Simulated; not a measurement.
# CH₇BGeO: a spread of methods and bases

Aim: run CH₇BGeO under a spread of inputs, and see what each costs and gives.

Method: the settings change from run to run; program: unnamed code, Gaussian basis.

## Step 1: The molecule

An earlier PBE0-D4 in a triple-zeta def2 set relaxation fixed the geometry.

SMILES `B[CH](O)[GeH3]`, 11 atoms, charge 0, spin multiplicity 1.

Atoms are counted from 1 here; the program's logs count them from 0.

Bond lengths: B1–C2 1.496 Å, B1–H5 1.195 Å, B1–H6 1.200 Å, C2–O3 1.382 Å, C2–Ge4 2.133 Å, C2–H7 1.094 Å, O3–H8 0.961 Å, Ge4–H9 1.538 Å, Ge4–H10 1.535 Å, Ge4–H11 1.535 Å. Angles: C2–B1–H5 121.3°, C2–B1–H6 117.2°, H5–B1–H6 121.4°, B1–C2–O3 121.0°, B1–C2–Ge4 82.2°, B1–C2–H7 120.0°, O3–C2–Ge4 111.3°, O3–C2–H7 114.3°, Ge4–C2–H7 98.6°, C2–O3–H8 109.9°, C2–Ge4–H9 98.9°, C2–Ge4–H10 109.3°, C2–Ge4–H11 118.5°, H9–Ge4–H10 110.4°, H9–Ge4–H11 108.8°, H10–Ge4–H11 110.2°.

## Step 2: r2SCANh/aug-cc-pVTZ

This run has multiplicity 3, atoms shaken by 0.03 Å.

Contents of in.yaml:

```yaml
crystal:
  periodic: [false, false, false]
  atoms:
    - {symbol: B, position_ang: [-0.362783, 1.277743, 0.347798]}
    - {symbol: C, position_ang: [0.073819, 0.058339, 0.965739]}
    - {symbol: O, position_ang: [1.290596, -0.213821, 1.400556]}
    - {symbol: Ge, position_ang: [-0.113341, -0.603693, -1.130920]}
    - {symbol: H, position_ang: [0.467676, 2.186439, 0.066067]}
    - {symbol: H, position_ang: [-1.507414, 1.518680, 0.073425]}
    - {symbol: H, position_ang: [-0.730053, -0.580604, 1.351975]}
    - {symbol: H, position_ang: [1.450630, -1.148076, 1.589405]}
    - {symbol: H, position_ang: [1.027637, -1.692972, -1.116198]}
    - {symbol: H, position_ang: [-1.516345, -1.258073, -1.319569]}
    - {symbol: H, position_ang: [0.138322, 0.378188, -2.220559]}
basis:
  gaussian: {orbitals: aug-cc-pVTZ}
magnetization: {spin_polarized: true, initial_magnetization: 2}
hamiltonian: {xc: {name: r2SCANh}}
output: {forces: true}
```

The run is started by

```console
> dft run in.yaml --threads 4 --pin off --events-out ev --progress --plain --max-ram 10444MiB
```

What it wrote, cut to the lines that bear on the results:

```text
Functional definition: r2SCANh
  name "r2SCANh"
  cite "Bursch, Neugebauer, Ehlert & Grimme, J. Chem. Phys. 156, 134105 (2022) doi:10.1063/5.0086040"
  cite "Furness, Kaplan, Ning, Perdew & Sun, J. Phys. Chem. Lett. 11, 8208 (2020) doi:10.1021/acs.jpclett.0c02405"
  cite "Furness, Kaplan, Ning, Perdew & Sun, J. Phys. Chem. Lett. 11, 9248 (2020) doi:10.1021/acs.jpclett.0c03077"
  parent r2scan
[...]
1553 factors; their error is unknown
[...]
mean field -60386.16451632 eV, -2219.1506147623 hartree, gradient 1.5e-5 eV, S^2 2.012456; 8 other end points of the search recorded, 0 dependent functions left out
[...]
reference -60386.16456531 eV, -2219.1506165628 hartree; 30, 28 occupied and 328, 330 virtual orbitals, 1553 factors
Total energy: -60386.16456531 eV, -2219.1506165628 hartree
Atom 0 at    -0.362783     1.277743     0.347798 Å, force    -0.772381     6.942355    -4.008850 eV/Å
Atom 1 at     0.073819     0.058339     0.965739 Å, force    -0.069284    -7.051274     1.659415 eV/Å
Atom 2 at     1.290596    -0.213821     1.400556 Å, force     1.448183     0.408287     0.011888 eV/Å
Atom 3 at    -0.113341    -0.603693    -1.130920 Å, force    -0.825305     0.036470     0.247199 eV/Å
Atom 4 at     0.467676     2.186439     0.066067 Å, force    -0.730799    -0.880510     0.639158 eV/Å
Atom 5 at    -1.507414     1.518680     0.073425 Å, force     0.099652    -0.246826     0.342267 eV/Å
Atom 6 at    -0.730053    -0.580604     1.351975 Å, force     0.281496    -0.163753     0.750018 eV/Å
Atom 7 at     1.450630    -1.148076     1.589405 Å, force    -0.387152     0.147565     0.357008 eV/Å
Atom 8 at     1.027637    -1.692972    -1.116198 Å, force     0.250194     0.054024     0.243759 eV/Å
Atom 9 at    -1.516345    -1.258073    -1.319569 Å, force     0.318205     0.352133     0.449103 eV/Å
Atom 10 at     0.138322     0.378188    -2.220559 Å, force     0.387190     0.401530    -0.690965 eV/Å
Dipole moment:     0.108911    -0.871425     0.126921 e Å
```

Run time: 90 s. Hardware: 4 threads, shared host; peak memory 2.4 GiB.

Largest force 8.054 eV/Å, dipole 4.26 D, ⟨S²⟩ 2.012.

## Step 3: B2PLYP/aug-pcseg-2

Options: a point charge of 1.00 e beside it.

Contents of in.yaml:

```yaml
crystal:
  periodic: [false, false, false]
  atoms:
    - {symbol: B, position_ang: [-0.363209, 1.339423, 0.337541]}
    - {symbol: C, position_ang: [0.030833, 0.022338, 0.927542]}
    - {symbol: O, position_ang: [1.307939, -0.187244, 1.412431]}
    - {symbol: Ge, position_ang: [-0.141777, -0.610299, -1.102157]}
    - {symbol: H, position_ang: [0.454050, 2.167181, 0.065524]}
    - {symbol: H, position_ang: [-1.522398, 1.495144, 0.070393]}
    - {symbol: H, position_ang: [-0.730271, -0.629591, 1.366959]}
    - {symbol: H, position_ang: [1.442820, -1.122673, 1.585654]}
    - {symbol: H, position_ang: [0.950639, -1.692525, -1.108626]}
    - {symbol: H, position_ang: [-1.523441, -1.242227, -1.319895]}
    - {symbol: H, position_ang: [0.160115, 0.403573, -2.214765]}
basis:
  gaussian: {orbitals: aug-pcseg-2, point_charges: [{charge: 1.00, position_ang: [4.753, 0.521, 0.223]}]}
hamiltonian: {xc: {name: B2PLYP}}
```

The command is unchanged.

What it wrote, cut to the lines that bear on the results:

```text
Functional definition: B2PLYP
  name "B2PLYP"
  cite "Grimme, J. Chem. Phys. 124, 034108 (2006) doi:10.1063/1.2148954"
  cite "Becke, Phys. Rev. A 38, 3098 (1988) doi:10.1103/PhysRevA.38.3098"
  cite "Lee, Yang & Parr, Phys. Rev. B 37, 785 (1988) doi:10.1103/PhysRevB.37.785"
[...]
2168 factors; integrals over basis functions are off by at most 7.7e-4 eV
[...]
mean field -60373.90505606 eV, -2218.7000879077 hartree, gradient 5.3e-6 eV, S^2 0.000000; 0 other end points of the search recorded, 0 dependent functions left out
12 core orbitals not correlated: weight in the atoms' cores, before any rotation towards them, 1.000 or more for the frozen orbitals, at most 0.000 for the correlated occupied ones
reference -60373.90525918 eV, -2218.7000953720 hartree; 17, 17 occupied and 329, 329 virtual orbitals, 2168 factors
second order -24.28461063 eV of doubles, -0.00000000 eV of singles
Total energy: -60380.46210405 eV, -2218.9410549766 hartree
```

It took 19 s on 4 threads, shared host; peak memory 1.8 GiB.

## Step 4: r2SCAN50/def2-TZVPP

Set apart from the defaults: relativity set to none, high accuracy.

in.yaml: that of step 3 with these lines changed.

```diff
@@ -15,3 +15,5 @@
 basis:
-  gaussian: {orbitals: aug-pcseg-2, point_charges: [{charge: 1.00, position_ang: [4.753, 0.521, 0.223]}]}
-hamiltonian: {xc: {name: B2PLYP}}
+  gaussian: {orbitals: def2-TZVPP}
+hamiltonian: {xc: {name: r2SCAN50}, pseudopotentials: {relativity: none}}
+accuracy: high
+output: {forces: true}
```

The command is unchanged.

What it wrote, cut to the lines that bear on the results:

```text
Functional definition: r2SCAN50
  name "r2SCAN50"
  cite "Bursch, Neugebauer, Ehlert & Grimme, J. Chem. Phys. 156, 134105 (2022) doi:10.1063/5.0086040"
  cite "Furness, Kaplan, Ning, Perdew & Sun, J. Phys. Chem. Lett. 11, 8208 (2020) doi:10.1021/acs.jpclett.0c02405"
  cite "Furness, Kaplan, Ning, Perdew & Sun, J. Phys. Chem. Lett. 11, 9248 (2020) doi:10.1021/acs.jpclett.0c03077"
  parent r2scan
[...]
4225 factors; integrals over basis functions are off by at most 6.3e-9 eV
[...]
mean field -60388.86650115 eV, -2219.2499108733 hartree, gradient 3.6e-8 eV, S^2 0.000000; 0 other end points of the search recorded, 0 dependent functions left out
[...]
reference -60388.86650176 eV, -2219.2499108958 hartree; 29, 29 occupied and 210, 210 virtual orbitals, 4225 factors
Total energy: -60388.86650176 eV, -2219.2499108958 hartree
[...]
Atom 1 at     0.030833     0.022338     0.927542 Å, force     0.029104    -0.088594    -0.096736 eV/Å
Atom 2 at     1.307939    -0.187244     1.412431 Å, force    -0.352583    -0.695266    -0.049440 eV/Å
Atom 3 at    -0.141777    -0.610299    -1.102157 Å, force     0.078554    -0.122654     0.030509 eV/Å
Atom 4 at     0.454050     2.167181     0.065524 Å, force    -0.154130    -0.168369     0.051502 eV/Å
Atom 5 at    -1.522398     1.495144     0.070393 Å, force     0.215452    -0.041383     0.036023 eV/Å
Atom 6 at    -0.730271    -0.629591     1.366959 Å, force     0.261003     0.230174    -0.130615 eV/Å
Atom 7 at     1.442820    -1.122673     1.585654 Å, force    -0.086804     0.756122    -0.146623 eV/Å
Atom 8 at     0.950639    -1.692525    -1.108626 Å, force    -0.168028     0.154730    -0.011214 eV/Å
Atom 9 at    -1.523441    -1.242227    -1.319895 Å, force     0.208355     0.104830     0.037161 eV/Å
Atom 10 at     0.160115     0.403573    -2.214765 Å, force    -0.056114    -0.138619     0.189246 eV/Å
Dipole moment:    -0.091787    -0.504760     0.012603 e Å
```

Run time: 29 s. Hardware: 4 threads, shared host; peak memory 1.8 GiB.

Largest force 0.781 eV/Å, dipole 2.46 D.

## Step 5: B97/pcseg-2

Options: charge +1, multiplicity 2.

in.yaml: that of step 4 with these lines changed.

```diff
@@ -15,5 +15,6 @@
 basis:
-  gaussian: {orbitals: def2-TZVPP}
-hamiltonian: {xc: {name: r2SCAN50}, pseudopotentials: {relativity: none}}
-accuracy: high
+  gaussian: {orbitals: pcseg-2}
+total_charge: 1
+magnetization: {spin_polarized: true, initial_magnetization: 1}
+hamiltonian: {xc: {name: B97}}
 output: {forces: true}
```

The command is unchanged.

What it wrote, cut to the lines that bear on the results:

```text
Functional definition: B97
  name "B97"
  cite "Becke, J. Chem. Phys. 107, 8554 (1997) doi:10.1063/1.475007"
[...]
      + integral(e_c_pw_opposite_spin*poly(b97_u_opposite, cos0, cos1, cos2))
1236 factors; their error is unknown
[...]
mean field -60380.99304547 eV, -2218.9605667141 hartree, gradient 4.2e-5 eV, S^2 0.753353; 0 other end points of the search recorded, 0 dependent functions left out
[...]
reference -60380.99308147 eV, -2218.9605680371 hartree; 29, 28 occupied and 202, 203 virtual orbitals, 1236 factors
Total energy: -60380.99308147 eV, -2218.9605680371 hartree
Atom 0 at    -0.363209     1.339423     0.337541 Å, force    -0.462560     2.576762    -0.897497 eV/Å
Atom 1 at     0.030833     0.022338     0.927542 Å, force     1.679398    -1.530703     2.390247 eV/Å
Atom 2 at     1.307939    -0.187244     1.412431 Å, force    -1.634620     0.729054    -1.685450 eV/Å
Atom 3 at    -0.141777    -0.610299    -1.102157 Å, force    -0.022194    -1.465458    -2.249369 eV/Å
Atom 4 at     0.454050     2.167181     0.065524 Å, force    -0.098754    -0.179580     0.261246 eV/Å
Atom 5 at    -1.522398     1.495144     0.070393 Å, force     0.244457    -0.119534     0.060463 eV/Å
Atom 6 at    -0.730271    -0.629591     1.366959 Å, force     0.179943    -0.357259    -0.059452 eV/Å
Atom 7 at     1.442820    -1.122673     1.585654 Å, force     0.081686    -0.495179     0.853791 eV/Å
Atom 8 at     0.950639    -1.692525    -1.108626 Å, force     0.013101     0.157266     0.317165 eV/Å
Atom 9 at    -1.523441    -1.242227    -1.319895 Å, force    -0.053439     0.193943     0.523387 eV/Å
Atom 10 at     0.160115     0.403573    -2.214765 Å, force     0.072982     0.490687     0.485470 eV/Å
Dipole moment:    -0.024562    -0.292028     0.431535 e Å
```

It took 14 s on 4 threads, shared host; peak memory 0.85 GiB.

Largest force 3.298 eV/Å, ⟨S²⟩ 0.753.

## Step 6: CCSD/cc-pVDZ

This run has charge +1, multiplicity 2, high accuracy, the search for lower states set to off.

in.yaml: that of step 5 with these lines changed.

```diff
@@ -15,6 +15,8 @@
 basis:
-  gaussian: {orbitals: pcseg-2}
+  gaussian: {orbitals: cc-pVDZ}
 total_charge: 1
 magnetization: {spin_polarized: true, initial_magnetization: 1}
-hamiltonian: {xc: {name: B97}}
-output: {forces: true}
+hamiltonian: {xc: {name: HF}}
+correlation: {method: ccsd}
+accuracy: high
+scf: {lower_state_search: off}
```

Launched as before.

What it wrote, cut to the lines that bear on the results:

```text
Functional definition: HF
  name "HF"
  cite "Fock, Z. Phys. 61, 126 (1930) doi:10.1007/BF01340294"
  parent pbe
[...]
2490 factors; integrals over basis functions are off by at most 4.6e-9 eV
[...]
mean field -60312.93604240 eV, -2216.4595179820 hartree, gradient 4.5e-8 eV, S^2 0.765083; 0 other end points of the search recorded, 0 dependent functions left out
12 core orbitals not correlated: weight in the atoms' cores, before any rotation towards them, 1.000 or more for the frozen orbitals, at most 0.000 for the correlated occupied ones
reference -60312.93604240 eV, -2216.4595179820 hartree; 17, 16 occupied and 75, 76 virtual orbitals, 2490 factors
second order -14.13432809 eV of doubles, -0.00000000 eV of singles
cycle   1  -14.97351243 eV  change   -8.4e-1 eV  update   1.1e-1
[...]
cycle  29  -15.62565288 eV  change    3.4e-9 eV  update   3.9e-9
Total energy: -60328.56169529 eV, -2217.0337501339 hartree
Checks for a lower state left out: stability, starts, cluster_reference, orbital_swaps, neighbouring_geometries, increment
```

It took 52 s on 4 threads, shared host; peak memory 1.7 GiB.

⟨S²⟩ 0.765, T1 0.019.

[end of part 1 of 2]
